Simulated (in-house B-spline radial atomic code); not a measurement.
# Am⁵⁵⁺: excited configurations

Wanted: excitation energies of Am⁵⁵⁺ as differences of total energies (ΔSCF).

Program: in-house B-spline radial atomic code version 1. Level of theory: Dirac-Hartree-Fock, average of configuration, Fermi nucleus, basis-set limit. These are calculated values, not measurements, unless marked.

**1. What is computed**

```
element       : americium (Z = 95)
charge        : +55
electrons     : 40
configuration : [Kr] 4d4
Hamiltonian   : Dirac-Coulomb
nucleus       : Fermi, rms radius 5.905 fm
```

The outer shells:

[Kr] 4d4
```
[Kr] core
4d [↑ ][↑ ][↑ ][↑ ][  ]
```

The boxes draw the filling by Hund's rule, which heavy ions in jj coupling don't follow; these runs average over all states of the configuration.

The run's settings:

```ini
Z = 95
electrons = 40.0
configuration = [Kr] 4d4
hamiltonian = dirac
method = hf
spin_polarised = False
nucleus = fermi
rms_radius = 5.9048
mass_number = 243
atomic_mass = 243.061379889
speed_of_light = 137.035999084
```

The reference is known from an earlier run: -28183.794781 hartree in all. Up to eight levels, counted from the top:

```tsv
orbital	occupation	energy (eV)	<r> (bohr)
3p3/2	4	-7624.15	0.1477
3d3/2	4	-7041.54	0.1273
3d5/2	6	-6825.52	0.1325
4s1/2	2	-4193.41	0.2811
4p1/2	2	-4013.85	0.2764
4p3/2	4	-3659.24	0.3029
4d3/2	1.6	-3405.78	0.2899
4d5/2	2.4	-3335.40	0.2972
```

**2. Run with [Ar] 3d10 4s2 4p5 4d4 5p1**

The run's settings:

```ini
Z = 95
electrons = 40.0
configuration = [Ar] 3d10 4s2 4p5 4d4 5p1
hamiltonian = dirac
method = hf
spin_polarised = False
nucleus = fermi
rms_radius = 5.9048
mass_number = 243
atomic_mass = 243.061379889
speed_of_light = 137.035999084
```

**3. Run with [Kr] 4d3 8g1**

Settings: those of step 2 with these lines changed.

```diff
@@ -2,3 +2,3 @@
 electrons = 40.0
-configuration = [Ar] 3d10 4s2 4p5 4d4 5p1
+configuration = [Kr] 4d3 8g1
 hamiltonian = dirac
```

**4. Configuration [Ar] 3d10 4s2 4p5 4d4 8s1**

Settings: those of step 3 with these lines changed.

```diff
@@ -2,3 +2,3 @@
 electrons = 40.0
-configuration = [Kr] 4d3 8g1
+configuration = [Ar] 3d10 4s2 4p5 4d4 8s1
 hamiltonian = dirac
```

**5. Run with [Kr] 4d3 7p1**

Settings: those of step 4 with these lines changed.

```diff
@@ -2,3 +2,3 @@
 electrons = 40.0
-configuration = [Ar] 3d10 4s2 4p5 4d4 8s1
+configuration = [Kr] 4d3 7p1
 hamiltonian = dirac
```

**6. [Ar] 3d9 4s2 4p6 4d4 6p1**

Settings: those of step 5 with these lines changed.

```diff
@@ -2,3 +2,3 @@
 electrons = 40.0
-configuration = [Kr] 4d3 7p1
+configuration = [Ar] 3d9 4s2 4p6 4d4 6p1
 hamiltonian = dirac
```

**Question.** How far above the reference does each configuration lie (order and size, in eV)?

**Answer**, as computed:

| net move | configuration | energy above the reference (eV) | with Breit, QED, recoil (eV) | largest <r> (bohr) |
| --- | --- | --- | --- | --- |
| 4p → 5p | [Ar] 3d10 4s2 4p5 4d4 5p1 | 1571.18 | 1567.93 | 0.518 |
| 4d → 7p | [Kr] 4d3 7p1 | 2325.02 | 2323.37 | 1.10 |
| 4d → 8g | [Kr] 4d3 8g1 | 2680.46 | 2678.00 | 1.50 |
| 4p → 8s | [Ar] 3d10 4s2 4p5 4d4 8s1 | 2962.61 | 2957.58 | 1.41 |
| 3d → 6p | [Ar] 3d9 4s2 4p6 4d4 6p1 | 5441.10 | 5433.90 | 0.783 |

Quantum defects of the promoted electron, δ = n − ζ/√(−2ε) with ζ = 56 and ε its orbital energy in hartree:

| promotion | δ |
| --- | --- |
| 4p → 5p | 0.601 |
| 4d → 7p | 0.587 |
| 4d → 8g | 0.090 |
| 4p → 8s | 0.759 |
| 3d → 6p | 0.598 |

**Reading.** The energies run from 1571.18 eV (4p → 5p) to 5441.10 eV (3d → 6p). Koopmans' estimate of the ionisation threshold is 3335.40 eV; 1 configuration exceeds it by over 2 % and could autoionise. Of those tabulated, the defect is largest for 8s (0.76) and least for 8g (0.09). Two partly filled shells share a symmetry and can mix in the average, which may lower the energy, for: 4p → 5p; 3d → 6p. These are averages over configurations, without correlation, not spectroscopic levels.

Cost: 6 timed runs behind this took 0.62 to 1.2 s of wall time each (median 0.67 s), on one thread (processor not recorded).
